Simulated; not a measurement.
# Cs3AlF6: a trial structure relaxed, part 2 of 2

Where does Cs3AlF6 go from the start given, structure reported for this formula (Fm-3m, No. 225)?

DFT PBEsol, scalar-relativistic, plane waves, PAW. Earlier steps stand in the parts before.

## 4. Relaxing cell and atoms

File input.yaml:

```yaml
crystal:
  lattice:
    - [0.0, 4.6134955346, 4.6134955346]
    - [4.6134955346, 0.0, 4.6134955346]
    - [4.6134955346, 4.6134955346, 0.0]
  atoms:
    - { symbol: Cs, position: [0.75, 0.75, 0.75] }
    - { symbol: Cs, position: [0.25, 0.25, 0.25] }
    - { symbol: Cs, position: [0.0, 0.0, 0.0] }
    - { symbol: Al, position: [0.5, 0.5, 0.5] }
    - { symbol: F, position: [0.3019631634, 0.6980368366, 0.6980368366] }
    - { symbol: F, position: [0.6980368366, 0.3019631634, 0.6980368366] }
    - { symbol: F, position: [0.6980368366, 0.3019631634, 0.3019631634] }
    - { symbol: F, position: [0.3019631634, 0.6980368366, 0.3019631634] }
    - { symbol: F, position: [0.6980368366, 0.6980368366, 0.3019631634] }
    - { symbol: F, position: [0.3019631634, 0.3019631634, 0.6980368366] }
basis:
  ecutwfc: 420
kpoints:
  mp_grid: { grid: [4, 4, 4] }
hamiltonian:
  xc: pbesol
scf:
  occupations: { method: gaussian, width: 0.02 }
output:
  forces: true
  stress: true
  eigenvalues: true
relax:
  adjacent_minimum: "off"
  f_tol: 0.01
  max_steps: 80
  cell: { stress_tol: 0.05 }
```

Started as:

```bash
$ dft run input.yaml --threads 1 --pin off --max-ram 2560MiB --backend cpu --events-out ev --progress --plain --runs-dir out
```

Standard output:

```text
Warning: RAYON_NUM_THREADS=1 ignored (pool sized by the plan → 1); use --threads N
Engine: dft, aarch64-unknown-linux-gnu
Pseudopotentials: kind: paw
Pseudopotential: Cs, paw, valence charge 9, recommended cutoff 420 eV (normal), Cs.paw
Pseudopotential: Al, paw, valence charge 3, recommended cutoff 420 eV (normal), Al.paw
Pseudopotential: F, paw, valence charge 7, recommended cutoff 420 eV (normal), F.paw
Functional definition: PBEsol
  exchange = pbesol_x
  correlation = pbesol_c
Crystal: 10 atoms, lattice volume = 196.390 Å³
Basis set: ecut = 420 eV, 3839 PW (Γ), exchange–correlation on 90×90×90 points (8 copies of the dense FFT grid, shifted against one another)
Bands: 46, of which v1, the nominal top of the filled ones, is band 36 counted from 1 (35 counted from 0)
Symmetry: 48 space group operations
Space group: Fm-3m (ITA 225), of the structure as read, at distance tolerance 5.8e-5 Å
k-points: 8 of 64
Non-local potential: Cs, projectors of the file, l = 0: 3, l = 1: 2, l = 2: 2, l = 3: 2
Non-local potential: Al, projectors of the file, l = 0: 2, l = 1: 2, l = 2: 1
Non-local potential: F, projectors of the file, l = 0: 2, l = 1: 2, l = 2: 1
PAW form: soft (Blöchl's): semilocal exchange-correlation on the pseudo side does not see the compensation charge
PAW frozen core: Cs, regenerated for the run's functional, and the local potential with it (the file was generated under x = pbe(κ = 0.804, μ = 0.2195149727645171), c = pbe(β = 0.06672455060314922))
PAW frozen core: Al, regenerated for the run's functional, and the local potential with it (the file was generated under x = pbe(κ = 0.804, μ = 0.2195149727645171), c = pbe(β = 0.06672455060314922))
PAW frozen core: F, regenerated for the run's functional, and the local potential with it (the file was generated under x = pbe(κ = 0.804, μ = 0.2195149727645171), c = pbe(β = 0.06672455060314922))
PAW one-centre angular grid: Cs, 194 points (default); XC on 64 Gauss nodes
PAW one-centre angular grid: Al, 110 points (default); XC on 64 Gauss nodes
PAW one-centre angular grid: F, 110 points (default); XC on 64 Gauss nodes
Initial density: superposition of atomic densities (neutral atoms: chi_scale 0, normalization atom), corrected by the library's trained network
Initial wavefunctions: pseudopotential atomic-orbital guess
Functional: x = pbesol(κ = 0.804, μ = 0.12345679012345678), c = pbesol(β = 0.046)
SCF iter   1: F=—  HF=-22099.391678 eV  |F-HF|=—  |Δ(HF+E_count)|=         —  Δρ=1.06e-2  dr2=1.39e-1  ethr=1.77e-3  ⟨swp⟩=9.5  Hψ=1773  notcnv=0  defer=1
preconditioner: auto → Resta (q_TF=auto, 2.308 Å⁻¹)  ε∞=3.2  [insulator: Δε(μ)=6.289 eV  Ē_g=15.280 eV  σ=0.020 eV  W_gap=1.00  n_scr=50 (ndim 8)  ℏωp=22.5 eV  f_vac=0.049  D(μ)=0.00/eV (n_scr^D=0)  ε∞_Penn≈3.2]
SCF iter   2: F=—  HF=-22099.352457 eV  |F-HF|=—  |Δ(HF+E_count)|=   3.92e-2  Δρ=1.99e-3  dr2=2.65e-3  ethr=1.93e-4  ⟨swp⟩=2.0  Hψ=774  notcnv=0  defer=18
SCF iter   3: F=—  HF=-22099.352351 eV  |F-HF|=—  |Δ(HF+E_count)|=   1.05e-4  Δρ=6.29e-4  dr2=5.42e-4  ethr=3.68e-6  ⟨swp⟩=2.0  Hψ=684  notcnv=0  defer=18
SCF iter   4: F=—  HF=-22099.352688 eV  |F-HF|=—  |Δ(HF+E_count)|=   3.37e-4  Δρ=9.98e-5  dr2=1.29e-5  ethr=7.53e-7  ⟨swp⟩=2.0  Hψ=609  notcnv=0  defer=18
SCF iter   5: F=—  HF=-22099.352716 eV  |F-HF|=—  |Δ(HF+E_count)|=   2.77e-5  Δρ=2.73e-5  dr2=1.04e-6  ethr=1.79e-8  ⟨swp⟩=2.0  Hψ=585  notcnv=0  defer=18
SCF iter   6: F=-22099.352716 eV  HF=-22099.352716 eV  |F-HF|=2.05e-8  |Δ(HF+E_count)|=   3.83e-7  Δρ=4.22e-6  dr2=3.12e-8  ethr=1.39e-10  ⟨swp⟩=10.6  Hψ=1704  notcnv=0
SCF 1 converged in 6 iterations: F = -22099.352716 eV  dr2 = 3.12e-8
relax step   1: F+E_penalty+E_count = -22099.35271640 eV  Δ(F+E_penalty+E_count) = +0.000e0 eV  max|allowed force component| = 7.792e-4 eV/Å  Δτ_max = 0.0000 Å  P = -0.093 GPa  Ω = 196.390 Å³  (6 SCF iters, dr2 threshold 1.00e-7 eV, accepted)
Crystal: 10 atoms, lattice volume = 195.614 Å³
Initial density: handed on by an earlier stage of this run
Initial wavefunctions: those handed on with the density
iter 1 solved again at ethr=3.27e-7 eV; its pass at ethr=3.10e-3 eV (dr2=2.35e-4 eV) is discarded
SCF iter   1: F=—  HF=-22099.354709 eV  |F-HF|=—  |Δ(HF+E_count)|=         —  Δρ=4.25e-4  dr2=2.83e-4  ethr=3.27e-7  ⟨swp⟩=2.2  Hψ=1589  notcnv=0
preconditioner: auto → Resta (q_TF=auto, 2.310 Å⁻¹)  ε∞=3.1  [insulator: Δε(μ)=6.489 eV  Ē_g=15.398 eV  σ=0.020 eV  W_gap=1.00  n_scr=50 (ndim 8)  ℏωp=22.5 eV  f_vac=0.043  D(μ)=0.00/eV (n_scr^D=0)  ε∞_Penn≈3.1]
SCF iter   2: F=—  HF=-22099.354639 eV  |F-HF|=—  |Δ(HF+E_count)|=   6.96e-5  Δρ=2.12e-4  dr2=5.47e-5  ethr=3.27e-7  ⟨swp⟩=2.0  Hψ=512  notcnv=0
SCF iter   3: F=—  HF=-22099.354519 eV  |F-HF|=—  |Δ(HF+E_count)|=   1.20e-4  Δρ=8.18e-5  dr2=1.50e-5  ethr=7.60e-8  ⟨swp⟩=3.0  Hψ=688  notcnv=0
SCF iter   4: F=—  HF=-22099.354620 eV  |F-HF|=—  |Δ(HF+E_count)|=   1.01e-4  Δρ=1.92e-5  dr2=4.55e-7  ethr=2.08e-8  ⟨swp⟩=2.0  Hψ=491  notcnv=0
SCF iter   5: F=-22099.354620 eV  HF=-22099.354620 eV  |F-HF|=1.09e-8  |Δ(HF+E_count)|=   1.76e-7  Δρ=2.57e-6  dr2=1.12e-8  ethr=3.02e-11  ⟨swp⟩=4.4  Hψ=1649  notcnv=0
SCF 2 converged in 5 iterations: F = -22099.354620 eV  dr2 = 1.12e-8
relax step   2: F+E_penalty+E_count = -22099.35462016 eV  Δ(F+E_penalty+E_count) = -1.904e-3 eV  max|allowed force component| = 1.687e-2 eV/Å  Δτ_max = 0.0023 Å  P = +0.041 GPa  Ω = 195.614 Å³  energy of the carried Pulay correction = +1.898e-3 eV  (5 SCF iters, dr2 threshold 2.18e-8 eV, accepted)
Crystal: 10 atoms, lattice volume = 195.976 Å³
iter 1 solved again at ethr=8.26e-8 eV; its pass at ethr=3.10e-3 eV (dr2=5.95e-5 eV) is discarded
SCF iter   1: F=—  HF=-22099.353865 eV  |F-HF|=—  |Δ(HF+E_count)|=         —  Δρ=2.32e-4  dr2=7.22e-5  ethr=8.26e-8  ⟨swp⟩=2.2  Hψ=1590  notcnv=0
preconditioner: auto → Resta (q_TF=auto, 2.309 Å⁻¹)  ε∞=3.1  [insulator: Δε(μ)=6.494 eV  Ē_g=15.401 eV  σ=0.020 eV  W_gap=1.00  n_scr=50 (ndim 8)  ℏωp=22.5 eV  f_vac=0.044  D(μ)=0.00/eV (n_scr^D=0)  ε∞_Penn≈3.1]
SCF iter   2: F=—  HF=-22099.353757 eV  |F-HF|=—  |Δ(HF+E_count)|=   1.08e-4  Δρ=1.14e-4  dr2=1.33e-5  ethr=8.26e-8  ⟨swp⟩=2.0  Hψ=512  notcnv=0
SCF iter   3: F=—  HF=-22099.353851 eV  |F-HF|=—  |Δ(HF+E_count)|=   9.45e-5  Δρ=4.52e-5  dr2=3.64e-6  ethr=1.84e-8  ⟨swp⟩=3.0  Hψ=688  notcnv=0
SCF iter   4: F=—  HF=-22099.353850 eV  |F-HF|=—  |Δ(HF+E_count)|=   1.39e-6  Δρ=9.35e-6  dr2=1.11e-7  ethr=5.06e-9  ⟨swp⟩=2.0  Hψ=488  notcnv=0
SCF iter   5: F=-22099.353850 eV  HF=-22099.353850 eV  |F-HF|=2.77e-9  |Δ(HF+E_count)|=   3.28e-8  Δρ=1.35e-6  dr2=2.89e-9  ethr=2.47e-11  ⟨swp⟩=6.1  Hψ=1425  notcnv=0
SCF 3 converged in 5 iterations: F = -22099.353850 eV  dr2 = 2.89e-9
relax step   3: F+E_penalty+E_count = -22099.35385000 eV  Δ(F+E_penalty+E_count) = +7.702e-4 eV  max|allowed force component| = 4.563e-3 eV/Å  Δτ_max = 0.0013 Å  P = -0.013 GPa  Ω = 195.976 Å³  energy of the carried Pulay correction = +1.011e-3 eV  (5 SCF iters, dr2 threshold 1.78e-8 eV, accepted)
Initial wavefunctions: pseudopotential atomic-orbital guess (no wavefunctions were taken with the density)
iter 1 solved again at ethr=2.64e-7 eV; its pass at ethr=3.10e-3 eV (dr2=1.90e-4 eV) is discarded
SCF iter   1: F=—  HF=-22099.352149 eV  |F-HF|=—  |Δ(HF+E_count)|=         —  Δρ=3.07e-5  dr2=2.76e-7  ethr=2.64e-7  ⟨swp⟩=3.5  Hψ=2840  notcnv=0
preconditioner: auto → Resta (q_TF=auto, 2.309 Å⁻¹)  ε∞=3.1  [insulator: Δε(μ)=6.487 eV  Ē_g=15.397 eV  σ=0.020 eV  W_gap=1.00  n_scr=50 (ndim 8)  ℏωp=22.5 eV  f_vac=0.044  D(μ)=0.00/eV (n_scr^D=0)  ε∞_Penn≈3.1]
SCF iter   2: F=—  HF=-22099.352155 eV  |F-HF|=—  |Δ(HF+E_count)|=   6.18e-6  Δρ=1.30e-5  dr2=6.52e-8  ethr=3.83e-10  ⟨swp⟩=2.0  Hψ=656  notcnv=0
SCF iter   3: F=—  HF=-22099.352155 eV  |F-HF|=—  |Δ(HF+E_count)|=   4.88e-8  Δρ=5.47e-6  dr2=7.34e-9  ethr=9.05e-11  ⟨swp⟩=2.5  Hψ=532  notcnv=0
SCF iter   4: F=-22099.352155 eV  HF=-22099.352155 eV  |F-HF|=8.00e-11  |Δ(HF+E_count)|=   1.05e-8  Δρ=1.85e-7  dr2=4.58e-11  ethr=1.00e-12  ⟨swp⟩=4.1  Hψ=1574  notcnv=0
SCF 4 converged in 4 iterations: F = -22099.352155 eV  dr2 = 4.58e-11
relax step   4: F+E_penalty+E_count = -22099.35215532 eV  Δ(F+E_penalty+E_count) = +1.695e-3 eV  max|allowed force component| = 4.608e-3 eV/Å  Δτ_max = 0.0000 Å  P = -0.025 GPa  Ω = 195.976 Å³  stress off target by 2.53e-2 GPa  SCF on the basis re-selected at this cell (its energy is not comparable with the rows above)  (4 SCF iters)
basis re-selected at this cell: Δ(F+E_penalty+E_count) = +1.695e-3 eV, ΔP = -0.012 GPa vs the last step (what re-selecting the basis moved, of the pressure what is left beyond the Pulay correction that the steps carried, after the strain that the cell walked since its last selection, with what the two solves' SCF thresholds leave and, on support functions, any second-order correction that the steps lacked; it is no measure of the basis error at this ecutwfc). This SCF's stress stands 2.53e-2 GPa from its target on what of the cell is left free (relax.cell.stress_tol is 5.00e-2 GPa) and its largest allowed force component is 4.61e-3 eV/Å (relax.f_tol is 1.00e-2 eV/Å): within both
SCF converged after 4 iterations
Free energy (F): -22099.352155 eV
Harris-Foulkes:  -22099.352155 eV  (|F-HF|=8.00e-11)
Internal energy: -22099.352155 eV  (E = F + TS)
E sigma→0 (E₀):  -22099.352155 eV
Fermi energy:    5.789851 eV
--- Per-component energies (eV) ---
  E_band       = -287.729782
  E_kinetic    = 1698.725844
  E_local      = -4756.465482  (includes V_loc(G=0)·N_el)
  E_nonlocal   = 544.957671
  E_hartree    = 1856.624326
  E_xc         = -1035.470509
  E_vxc        = -1024.221140  (∫ρ·V_xc dr)
  E_paw        = -16567.437370  (= ΣΔE_a)
  E_vpaw       = -463.987561  (= ΣTr[D̂ρ^β])
  E_aug_tail   = 0.012332  (compensation charges beyond the density's cutoff)
  E_ewald      = -3841.005243
  E_core_change = 0.706275  (= ΣΔE_core)
  E_smearing   = -0.000000  (= −TS)
  E_closure    = 0.000000  (closes the sum)
  Σ components = -22099.352155   (vs F -22099.352155, Δ=0.00e0)
--- Forces (eV/Å), atoms counted from 1 ---
  atom   1  Cs     0.00000000     0.00000000     0.00000000
  atom   2  Cs    -0.00000000    -0.00000000    -0.00000000
  atom   3  Cs    -0.00000000     0.00000000     0.00000000
  atom   4  Al     0.00000000    -0.00000000    -0.00000000
  atom   5  F     -0.00460817    -0.00000000    -0.00000000
  atom   6  F     -0.00000000    -0.00460817    -0.00000000
  atom   7  F      0.00460817     0.00000000     0.00000000
  atom   8  F      0.00000000     0.00460817     0.00000000
  atom   9  F     -0.00000000    -0.00000000    -0.00460817
  atom  10  F      0.00000000     0.00000000     0.00460817
  max |Σ_I F_I| component: 4.34e-18 eV/Å
--- Stress (GPa, compression-positive) ---
       -0.025255      -0.000000      -0.000000
       -0.000000      -0.025255      -0.000000
       -0.000000      -0.000000      -0.025255
  P = ⅓ Tr σ = -0.0253 GPa (-0.253 kbar)
--- Band table (eV; the first three rows and the last of 8) ---
  k-point 0: bands = ["-17.7228", "-17.0117", "-17.0117", "-17.0117", "-16.7532", "-16.7532", "-15.4482", "-15.4355", "-14.8654", "-2.7343", "-2.7343", "-2.7343", "-2.6750", "-2.6750", "-2.6750", "-1.7932", "-1.7932", "-1.7932", "-1.2877", "0.7307", "0.7307", "0.7307", "1.1400", "1.1400", "1.1466", "1.1466", "1.1466", "1.9190", "1.9190", "1.9190", "2.1491", "2.1491", "2.1491", "2.5461", "2.5461", "2.5461", "9.0335", "10.0581", "10.0581", "11.2994", "11.2994", "11.2994", "11.4877", "11.4877", "11.4877", "14.1309"]
  k-point 1: bands = ["-17.6868", "-17.0558", "-17.0077", "-17.0077", "-16.7580", "-16.7580", "-15.4479", "-15.4429", "-14.8565", "-2.7962", "-2.7660", "-2.7660", "-2.5310", "-2.5310", "-2.3435", "-2.1493", "-1.7945", "-1.7945", "-0.8152", "0.3006", "0.3006", "0.5048", "0.9526", "1.0673", "1.0673", "1.5434", "1.5434", "1.8888", "1.8888", "1.9415", "1.9666", "2.1098", "2.1098", "2.5209", "2.5402", "2.5402", "9.7028", "10.4668", "10.4668", "10.9008", "11.1046", "11.1046", "11.8539", "11.8539", "11.8653", "13.0296"]
  k-point 2: bands = ["-17.6455", "-17.1049", "-17.0037", "-17.0037", "-16.7630", "-16.7630", "-15.4529", "-15.4464", "-14.8465", "-2.8018", "-2.7571", "-2.7571", "-2.4174", "-2.4174", "-2.2868", "-2.0822", "-1.7996", "-1.7996", "-0.3317", "0.0130", "0.0389", "0.0389", "0.7914", "0.9879", "0.9879", "1.8119", "1.8119", "1.8201", "1.8493", "1.8493", "1.9657", "2.0362", "2.0362", "2.4936", "2.5379", "2.5379", "10.7105", "10.9446", "11.0047", "11.0047", "11.2145", "11.4852", "11.4852", "11.5578", "11.5578", "12.5385"]
  k-point 7: bands = ["-17.6312", "-17.0420", "-17.0249", "-17.0249", "-16.8100", "-16.7590", "-15.4532", "-15.4532", "-14.8371", "-2.8869", "-2.6269", "-2.6269", "-2.4942", "-2.1808", "-2.1393", "-1.9761", "-1.9761", "-1.8913", "-0.9733", "0.0020", "0.4194", "0.4194", "0.8253", "0.8253", "0.9012", "1.2043", "1.6138", "1.8516", "1.8516", "2.0058", "2.0234", "2.1581", "2.1581", "2.4107", "2.5239", "2.5239", "10.3771", "10.3771", "11.0789", "11.2562", "11.2949", "11.7242", "11.7242", "12.0625", "12.0625", "13.1084"]
--- Relaxed structure (3 steps of the walk, 3 accepted, 1 SCFs on fresh bases) ---
  F+E_penalty+E_count = -22099.35215532 eV   max|allowed force component| = 4.608e-3 eV/Å   (the final SCF, on the basis selected at the relaxed cell)
  cell:  # Å, volume = 195.9762 Å³
    - [4.0205669947066764e-35, 4.610249729519711, 4.610249729519711]
    - [4.610249729519711, 8.956708651574279e-35, 4.610249729519711]
    - [4.610249729519711, 4.610249729519711, 3.3438378965877305e-35]
  atoms:
    - { symbol: Cs, position: [0.7499999999999999, 0.7499999999999999, 0.7499999999999999] }
    - { symbol: Cs, position: [0.24999999999999997, 0.24999999999999997, 0.24999999999999997] }
    - { symbol: Cs, position: [2.5850732504013647e-20, 1.1750332956369684e-20, -2.1150599321465744e-20] }
    - { symbol: Al, position: [0.49999999999999994, 0.49999999999999994, 0.49999999999999994] }
    - { symbol: F, position: [0.3018568385215509, 0.698143161478449, 0.698143161478449] }
    - { symbol: F, position: [0.698143161478449, 0.3018568385215509, 0.698143161478449] }
    - { symbol: F, position: [0.698143161478449, 0.3018568385215509, 0.3018568385215508] }
    - { symbol: F, position: [0.3018568385215509, 0.698143161478449, 0.3018568385215508] }
    - { symbol: F, position: [0.698143161478449, 0.698143161478449, 0.3018568385215509] }
    - { symbol: F, position: [0.3018568385215509, 0.3018568385215509, 0.698143161478449] }
```

Wall time 19 s (1 thread of Arm Neoverse V1, shared host); peak memory 0.45 GiB.

Relaxation path:

```csv
step,energy from step 1 (eV/cell),largest force component (eV/Å),pressure (GPa),volume (Å³)
1,0.0000,0.0008,-0.09,196.39
2,-0.0019,0.0169,0.04,195.61
3,-0.0011,0.0046,-0.01,195.98
4,0.0006,0.0046,-0.03,195.98
```

Step 1 is the start. Step 4 repeats the geometry before it on a plane-wave basis chosen anew for that cell, so its energy need not be comparable with the rows above.

Lengths and angles in the start's conventional setting:

|  | before | after | change |
| --- | --- | --- | --- |
| a (Å) | 9.227 | 9.220 | -0.1 % |
| b (Å) | 9.227 | 9.220 | -0.1 % |
| c (Å) | 9.227 | 9.220 | -0.1 % |
| volume (Å³/atom) | 19.64 | 19.60 | -0.2 % |
| shortest distance (Å) | 1.827 | 1.827 | 0.0 % |
| space group (0.01 Å) | Fm-3m | Fm-3m | same |

The run keeps the 48 symmetry operations of the start, so it could not have lowered the symmetry.

## 5. Variant: ecutwfc 36.7 Ry, ecutrho_ratio 8, scf.algorithm density_mixing

File input.yaml:

```yaml
crystal:
  lattice:
    - [0.0, 4.6102497295, 4.6102497295]
    - [4.6102497295, 0.0, 4.6102497295]
    - [4.6102497295, 4.6102497295, 0.0]
  atoms:
    - { symbol: Cs, position: [0.75, 0.75, 0.75] }
    - { symbol: Cs, position: [0.25, 0.25, 0.25] }
    - { symbol: Cs, position: [0.0, 0.0, 0.0] }
    - { symbol: Al, position: [0.5, 0.5, 0.5] }
    - { symbol: F, position: [0.3018568385, 0.6981431615, 0.6981431615] }
    - { symbol: F, position: [0.6981431615, 0.3018568385, 0.6981431615] }
    - { symbol: F, position: [0.6981431615, 0.3018568385, 0.3018568385] }
    - { symbol: F, position: [0.3018568385, 0.6981431615, 0.3018568385] }
    - { symbol: F, position: [0.6981431615, 0.6981431615, 0.3018568385] }
    - { symbol: F, position: [0.3018568385, 0.3018568385, 0.6981431615] }
basis:
  ecutwfc: "36.7 Ry"
  ecutrho_ratio: 8
kpoints:
  mp_grid: { grid: [4, 4, 4] }
hamiltonian:
  xc: pbesol
scf:
  occupations: { method: gaussian, width: 0.02 }
  algorithm: density_mixing
output:
  forces: true
  eigenvalues: true
  stress: true
```

Started as:

```bash
$ dft run input.yaml --threads 1 --pin off --max-ram 2560MiB --backend cpu --events-out ev --progress --plain --runs-dir out
```

Standard output, shortened:

```text
Warning: RAYON_NUM_THREADS=1 ignored (pool sized by the plan → 1); use --threads N
[...]
Pseudopotentials: kind: paw
Pseudopotential: Cs, paw, valence charge 9, recommended cutoff 420 eV (normal), Cs.paw
Pseudopotential: Al, paw, valence charge 3, recommended cutoff 420 eV (normal), Al.paw
Pseudopotential: F, paw, valence charge 7, recommended cutoff 420 eV (normal), F.paw
Functional definition: PBEsol
[...]
Crystal: 10 atoms, lattice volume = 195.976 Å³
Basis set: ecut = 499.3289376138798 eV, 4957 PW (Γ), exchange–correlation on 144×144×144 points (8 copies of the dense FFT grid, shifted against one another)
Bands: 46, of which v1, the nominal top of the filled ones, is band 36 counted from 1 (35 counted from 0)
Symmetry: 48 space group operations
Space group: Fm-3m (ITA 225), of the structure as read, at distance tolerance 5.8e-5 Å
k-points: 8 of 64
[...]
SCF iter   6: F=-22099.382368 eV  HF=-22099.382368 eV  |F-HF|=1.78e-8  |Δ(HF+E_count)|=   5.08e-7  Δρ=5.29e-6  dr2=4.54e-8  ethr=1.39e-10  ⟨swp⟩=8.1  Hψ=1609  notcnv=0
[...]
SCF converged after 6 iterations
Free energy (F): -22099.382368 eV
[...]
E sigma→0 (E₀):  -22099.382368 eV
Fermi energy:    5.790649 eV
[...]
--- Forces (eV/Å), atoms counted from 1 ---
  atom   1  Cs     0.00000000     0.00000000     0.00000000
  atom   2  Cs     0.00000000    -0.00000000    -0.00000000
  atom   3  Cs    -0.00000000    -0.00000000    -0.00000000
  atom   4  Al     0.00000000    -0.00000000     0.00000000
  atom   5  F     -0.00401910     0.00000000     0.00000000
  atom   6  F     -0.00000000    -0.00401910    -0.00000000
  atom   7  F      0.00401910    -0.00000000    -0.00000000
  atom   8  F     -0.00000000     0.00401910     0.00000000
[...]
--- Stress (GPa, compression-positive) ---
       -0.021582       0.000000      -0.000000
       -0.000000      -0.021582       0.000000
        0.000000      -0.000000      -0.021582
  P = ⅓ Tr σ = -0.0216 GPa (-0.216 kbar)
--- Band table (eV; the first three rows and the last of 8) ---
[...]
```

It took 6.5 s on 1 thread of Arm Neoverse V1, shared host; peak memory 0.72 GiB.

| run | ending | energy change | pressure (GPa) | gap (eV) | force (eV/Å) | cycles | time |
| --- | --- | --- | --- | --- | --- | --- | --- |
| step 4 | converged | 0 | 0.0 | 6.49 | 0.00 | - | 19 s |
| variant | converged | -3.0 meV/atom | 0.0 | 6.49 | 0.00 | 6 | 6.5 s |

Changing the cutoff, numerical grids and solver moves the energy by -3.0 meV/atom.

## 6. Results

The summary covers parts 1 to 2. Changes of volume or cell count from the first structure of part 1.

Formation energies count from the elements, computed with the same settings in runs not shown here.

```
                          quantity                                                                      value
               cell (conventional)  a = 9.220 Å, b = 9.220 Å, c = 9.220 Å, α = 90.00°, β = 90.00°, γ = 90.00°
                       space group                                                            Fm-3m (No. 225)
                            volume                                                              19.60 Å³/atom
                   gap on the mesh                                                                    6.49 eV
formation energy from the elements                                                             -3.156 eV/atom
```

What this shows: The space group stayed Fm-3m, and from the first guess the volume went from 20.26 to 19.60 Å³/atom. With -3.16 eV/atom it lies under the elements, which doesn't yet make it stable against other compounds of them.

The gaps are Kohn-Sham values of a semilocal functional, not quasiparticle or optical gaps. Such gaps usually fall short of the measured ones.
